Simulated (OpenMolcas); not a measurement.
# Pd³⁺ among point charges: CASSCF levels and susceptibility

Aim: the splitting of the states of Pd³⁺ in the field of 6 point charges, its lowest levels with spin-orbit coupling and its magnetic susceptibility.

Method: state-averaged CASSCF, spin-orbit coupling by RASSI with atomic mean-field integrals. Code: OpenMolcas 26.06.

1 further run of the same task is left out (it didn't finish).

### Step 1. The atom as given

* Species: Pd³⁺ (palladium, Z = 46, 43 electrons)
* Basis: ANO-RCC-VDZP [6s5p3d1f], 43 functions
* Scalar Hamiltonian: DKH2, point nucleus
* Inactive shells: 1s 2s 2p 3s 3p 3d 4s 4p
* Active space: 7 electrons in 5 orbitals (4d)
* Some configurations of this space: 4d⁷
* Orbitals: optimised for each spin and parity, averaged over all roots

The outer shells:

4d7
```
4d [↑↓][↑↓][↑ ][↑ ][↑ ]
```

The ion sits among 6 point charges of -1.5 e arranged as a trigonal prism (D3h), 1.76 Å from the ion, with a polar angle of 43.2° against the regular 49.1°. The active orbitals were held to one l.

The work runs as a chain of OpenMolcas steps in one folder; each step below is one input file. Labels, J, g values, rates, χT and fits are worked out afterwards by a script from the matrices that RASSI stores.

### Step 2. GATEWAY and SEWARD: basis and integrals

The input, a.inp:

```
&GATEWAY
Coord
1

Pd 0.0 0.0 0.0
Basis=ANO-RCC-VDZP
Group=NoSym
NoMove
AngMom=0.0 0.0 0.0
AMFI
XField
6 Angstrom 0
1.204982 0.000000 1.282817 -1.500000
-0.602491 1.043545 1.282817 -1.500000
-0.602491 -1.043545 1.282817 -1.500000
1.204982 0.000000 -1.282817 -1.500000
-0.602491 1.043545 -1.282817 -1.500000
-0.602491 -1.043545 -1.282817 -1.500000
&SEWARD
```

The run is started by

```sh
$ OMP_NUM_THREADS=1 MOLCAS_MEM=1689 MOLCAS_PROJECT=a pymolcas a.inp > a.log
```

Output:

```text
Basis set label: PD.ANO-RCC...6S5P3D1F.

      Electronic valence basis set:
      ------------------
      Associated Effective Charge  46.000000 au
      Associated Actual Charge     46.000000 au
      Nuclear Model: Point charge

      Shell  nPrim  nBasis  Cartesian Spherical Contaminant
         s      21       6        X
         p      18       5        X
         d      13       3                 X
         f       6       1                 X
                  Relativistic Douglas-Kroll-Hess integrals:
                    - DKH order of Hamiltonian: 2
                    - DKH order of Properties : 0
                  Atomic mean-field integrals
```

### Step 3. CASSCF: quartets, 10 roots

The input, a.inp:

```
&RASSCF
FileOrb=start.orb
Symmetry=1
Spin=4
nActEl=7 0 0
Inactive=18
Ras2=5
CIRoot=10 10 1
SDav=10
CIMx=300
Iter=120 100
PrWF=0.3
OrbListing=Nothing
MaxOrb=0
SupSym
1
15 10 11 12 13 14 19 20 21 22 23 32 33 34 35 36
>>> COPY $Project.JobIph JOB001
```

The run is started by

```sh
$ OMP_NUM_THREADS=1 MOLCAS_MEM=1689 MOLCAS_PROJECT=a pymolcas a.inp > a.log
```

start.orb holds the contracted functions of the basis, ordered by shell, or the orbitals of the step before.

Output (excerpt; [...] marks lines left out):

```text
[...]
      Number of active orbitals                  5
[...]
      Spin quantum number                      1.5
[...]
      Active orbitals                            5
[...]
      Number of CSFs                            10
      Number of root(s) required                10
[...]
      Convergence after  8 iterations
[...]
      Natural orbitals and occupation numbers for root  1
      sym 1:   1.959175   1.040825   1.000000   1.040825   1.959175
      Natural orbitals and occupation numbers for root  2
      sym 1:   1.000000   1.000000   2.000000   1.000000   2.000000
      Natural orbitals and occupation numbers for root  3
      sym 1:   2.000000   1.000000   2.000000   1.000000   1.000000
::    RASSCF root number  1 Total energy:  -5048.04947581
::    RASSCF root number  2 Total energy:  -5048.02533600
::    RASSCF root number  3 Total energy:  -5048.02533600
[...]
::    RASSCF root number  7 Total energy:  -5047.99985590
::    RASSCF root number  8 Total energy:  -5047.91440535
::    RASSCF root number  9 Total energy:  -5047.89189595
::    RASSCF root number 10 Total energy:  -5047.89189594
```

### Step 4. CASSCF: doublets, 40 roots

The input, a.inp:

```
&RASSCF
FileOrb=start.orb
Symmetry=1
Spin=2
nActEl=7 0 0
Inactive=18
Ras2=5
CIRoot=40 40 1
SDav=40
CIMx=300
Iter=120 100
PrWF=0.3
OrbListing=Nothing
MaxOrb=0
SupSym
1
15 10 11 12 13 14 19 20 21 22 23 32 33 34 35 36
>>> COPY $Project.JobIph JOB002
```

Output (excerpt; [...] marks lines left out):

```text
[...]
      Number of active orbitals                  5
[...]
      Spin quantum number                      0.5
[...]
      Active orbitals                            5
[...]
      Number of CSFs                            40
      Number of root(s) required                40
[...]
      Convergence after  7 iterations
[...]
      Natural orbitals and occupation numbers for root  1
      sym 1:   1.958815   0.128977   1.023520   1.937001   1.951687
      Natural orbitals and occupation numbers for root  2
      sym 1:   1.958815   0.128977   1.023520   1.937001   1.951687
      Natural orbitals and occupation numbers for root  3
      sym 1:   1.956399   1.015734   1.015734   1.055733   1.956399
::    RASSCF root number  1 Total energy:  -5047.99437821
::    RASSCF root number  2 Total energy:  -5047.99437821
::    RASSCF root number  3 Total energy:  -5047.98352753
[...]
::    RASSCF root number 27 Total energy:  -5047.84940584
::    RASSCF root number 28 Total energy:  -5047.84940584
::    RASSCF root number 29 Total energy:  -5047.84693206
::    RASSCF root number 30 Total energy:  -5047.84693206
```

### Step 5. RASSI: spin-orbit coupling between the states

The input, a.inp:

```
&RASSI
NrOfJobIphs=2 10 40
1 2 3 4 5 6 7 8 9 10
1 2 3 4 5 6 7 8 9 10 11 12 13 14 15 16 17 18 19 20 21 22 23 24 25 26 27
28 29 30 31 32 33 34 35 36 37 38 39 40
IphNames
JOB001
JOB002
EJob
SpinOrbit
DIPRint=1.0
SOCoupling=1000.0
Subsets=2
Property=9
'ANGMOM' 1 'ANGMOM' 2 'ANGMOM' 3 'MLTPL  1' 1 'MLTPL  1' 2 'MLTPL  1' 3
'AMFI' 1 'AMFI' 2 'AMFI' 3
SOProperty=3
'ANGMOM' 1 'ANGMOM' 2 'ANGMOM' 3
```

Output (excerpt; [...] marks lines left out):

```text
SPIN-FREE ENERGIES:
  (Shifted by EMIN (a.u.) =      -5048.0494758052)
 SF State       Relative EMIN(au)   Rel lowest level(eV)    D:o, cm**(-1)      L_eff
     1             0.0000000000        0.0000000000              0.0000         2.0
     2             0.0241398087        0.6568776594           5298.0756         3.0
     3             0.0241398087        0.6568776594           5298.0756         3.0
     4             0.0342266481        0.9313545426           7511.8810         3.0
     5             0.0342266481        0.9313545426           7511.8810         3.0
     6             0.0496199066        1.3502264446          10890.3107         2.8
     7             0.0496199066        1.3502264446          10890.3107         2.8
    11             0.0550975912        1.4992818366          12092.5235         3.9
    12             0.0550975919        1.4992818546          12092.5237         3.9
    13             0.0659482736        1.7945439444          14473.9730         4.7
[...]
Eigenvalues of complex Hamiltonian:
   -----------------------------------
  (Shifted by EMIN (a.u.) =      -5048.0494758052)
 SO State       Relative EMIN(au)   Rel lowest level(eV)    D:o, cm**(-1)     J-value
     1            -0.0032195396        0.0000000000              0.0000         2.5
     2            -0.0032195396        0.0000000000              0.0000         2.5
     3            -0.0029971976        0.0060502328             48.7984         3.0
     4            -0.0029971976        0.0060502328             48.7984         3.0
     5             0.0131234512        0.4447154329           3586.8719         3.0
     6             0.0131234512        0.4447154329           3586.8719         3.0
     7             0.0162696564        0.5303280382           4277.3841         3.5
     8             0.0162696564        0.5303280382           4277.3841         3.5
     9             0.0208462045        0.6548622562           5281.8203         1.7
    10             0.0208462045        0.6548622562           5281.8203         1.7
    11             0.0212749032        0.6665277417           5375.9088         3.5
[...]
```

These steps: 12 s of run time, 1 thread, shared host.

States without spin-orbit coupling:

| state | degeneracy | E (cm-1) | free-ion L (%) |
| --- | --- | --- | --- |
| 4A2 | 1 | 0 | P (62) |
| 4E | 2 | 5298 | F (100) |
| quartet | 2 | 7512 | F (100) |
| 4E | 2 | 10890 | F (88) |
| 2E | 2 | 12093 | H (41) |
| 2A2 | 1 | 14474 | H (81) |
| 2E | 2 | 16887 | H (42) |
| 2A1 | 1 | 17995 | G (89) |
| 2E | 2 | 20386 | H (38) |
| 2E | 2 | 23113 | G (83) |
| 2E | 2 | 23171 | G (71) |
| doublet | 2 | 25083 | G (80) |
| 2E | 2 | 26241 | P (50) |
| 2A2 | 1 | 29174 | P (76) |
| 2E | 2 | 29601 | H (52) |
| 4A2 | 1 | 29645 | F (62) |
| doublet | 2 | 30874 | H (76) |
| 4E | 2 | 34585 | P (88) |
| 2E | 2 | 34805 | D (65) |
| 2A1 | 1 | 36032 | D (99) |
| 2E | 2 | 43502 | H (100) |
| 2E | 2 | 43910 | H (71) |
| 2E | 2 | 44453 | F (56) |
| 2E | 2 | 50764 | F (55) |

With spin-orbit coupling:

```json
{"E (cm-1)": "0.0", "Degeneracy": "2", "Label": "E3/2", "2S+1": "4", "g": "0.00 0.00 5.90"}
{"E (cm-1)": "48.8", "Degeneracy": "2", "Label": "E1/2", "2S+1": "4", "g": "1.95 4.59 4.59"}
{"E (cm-1)": "3587", "Degeneracy": "2", "Label": "E1/2", "2S+1": "4", "g": "0.00 0.00 9.72"}
{"E (cm-1)": "4277", "Degeneracy": "2", "Label": "E1/2", "2S+1": "4", "g": "0.00 0.00 5.93"}
{"E (cm-1)": "5282", "Degeneracy": "2", "Label": "E3/2", "2S+1": "4", "g": "0.00 0.00 11.97"}
{"E (cm-1)": "5376", "Degeneracy": "2", "Label": "E3/2", "2S+1": "4", "g": "0.00 0.00 2.12"}
{"E (cm-1)": "6532", "Degeneracy": "2", "Label": "E1/2", "2S+1": "4", "g": "0.11 0.11 1.62"}
{"E (cm-1)": "7698", "Degeneracy": "2", "Label": "E1/2", "2S+1": "4", "g": "0.00 0.00 8.25"}
{"E (cm-1)": "9127", "Degeneracy": "2", "Label": "E1/2", "2S+1": "4", "g": "0.00 0.00 4.30"}
{"E (cm-1)": "10077", "Degeneracy": "2", "Label": "E3/2", "2S+1": "4", "g": "0.00 0.00 0.50"}
{"E (cm-1)": "10935", "Degeneracy": "2", "Label": "E1/2", "2S+1": "4", "g": "0.00 0.00 7.77"}
{"E (cm-1)": "11322", "Degeneracy": "2", "Label": "E1/2", "2S+1": "2", "g": "0.23 0.23 1.60"}
{"E (cm-1)": "11566", "Degeneracy": "2", "Label": "E3/2", "2S+1": "4", "g": "0.00 0.00 3.70"}
{"E (cm-1)": "11626", "Degeneracy": "2", "Label": "E1/2", "2S+1": "4", "g": "0.87 1.78 1.78"}
{"E (cm-1)": "12442", "Degeneracy": "2", "Label": "E1/2", "2S+1": "4", "g": "0.12 0.12 1.32"}
{"E (cm-1)": "13247", "Degeneracy": "2", "Label": "E3/2", "2S+1": "2", "g": "0.00 0.00 3.63"}
{"E (cm-1)": "14921", "Degeneracy": "2", "Label": "E1/2", "2S+1": "2", "g": "1.89 4.41 4.41"}
{"E (cm-1)": "17283", "Degeneracy": "2", "Label": "E3/2", "2S+1": "2", "g": "0.00 0.00 2.74"}
{"E (cm-1)": "17593", "Degeneracy": "2", "Label": "E1/2", "2S+1": "2", "g": "0.00 0.00 5.95"}
{"E (cm-1)": "19423", "Degeneracy": "2", "Label": "E1/2", "2S+1": "2", "g": "0.37 0.37 1.71"}
{"E (cm-1)": "21494", "Degeneracy": "2", "Label": "E3/2", "2S+1": "2", "g": "0.00 0.00 3.40"}
{"E (cm-1)": "22431", "Degeneracy": "2", "Label": "E3/2", "2S+1": "2", "g": "0.00 0.00 10.03"}
{"E (cm-1)": "22583", "Degeneracy": "2", "Label": "E1/2", "2S+1": "2", "g": "0.28 2.63 2.63"}
{"E (cm-1)": "22799", "Degeneracy": "2", "Label": "E1/2", "2S+1": "2", "g": "0.00 0.00 5.93"}
```

The table of states holds 24 of 29 computed; the rest, higher up, is left out. Labels of spin-orbit levels are those of the rotation subgroup (D3 for D3h). Principal g values are given for doublets only; a zero marks a field direction without first-order Zeeman splitting.

Powder χT (cm³ K/mol): 1.14 at 2 K, 1.23 at 5 K, 1.37 at 10 K, 1.63 at 20 K, 2.02 at 50 K, 2.17 at 100 K, 2.21 at 150 K, 2.24 at 200 K, 2.25 at 250 K, 2.26 at 300 K.

### Step 6. Summary of results

| quantity | value |
| --- | --- |
| method | CASSCF |
| spin-free ground state | 4A2, 1-fold in its orbital part |
| first state of the same spin within the active space | 4E at 5300 cm⁻¹ |
| lowest level | 2-fold E3/2, g = 0.00, 0.00, 5.90 |
| next level | 48.8 cm⁻¹ |
| χT at 300 K | 2.26 cm³ K/mol |
| effective moment at 300 K | 4.26 μB |

The spin-free ground state (4A2) comes to 62 % from free-ion P terms and keeps the highest spin of the shell. χT at 300 K is 2.26, against 1.88 cm³ K/mol for the spin alone, so orbital moment adds to it. An active space of the d shell alone favours high spin; real ions in strong fields can be low spin. The field of point charges can differ much from that of real complexes. With metal d orbitals alone active, the gaps between spin states are rough; where two lie within a few thousand cm-1, their order is open. This is an electrostatic model: the charges have no orbitals.

Time and hardware: the OpenMolcas run behind this needed 12 s on one thread (processor not recorded).
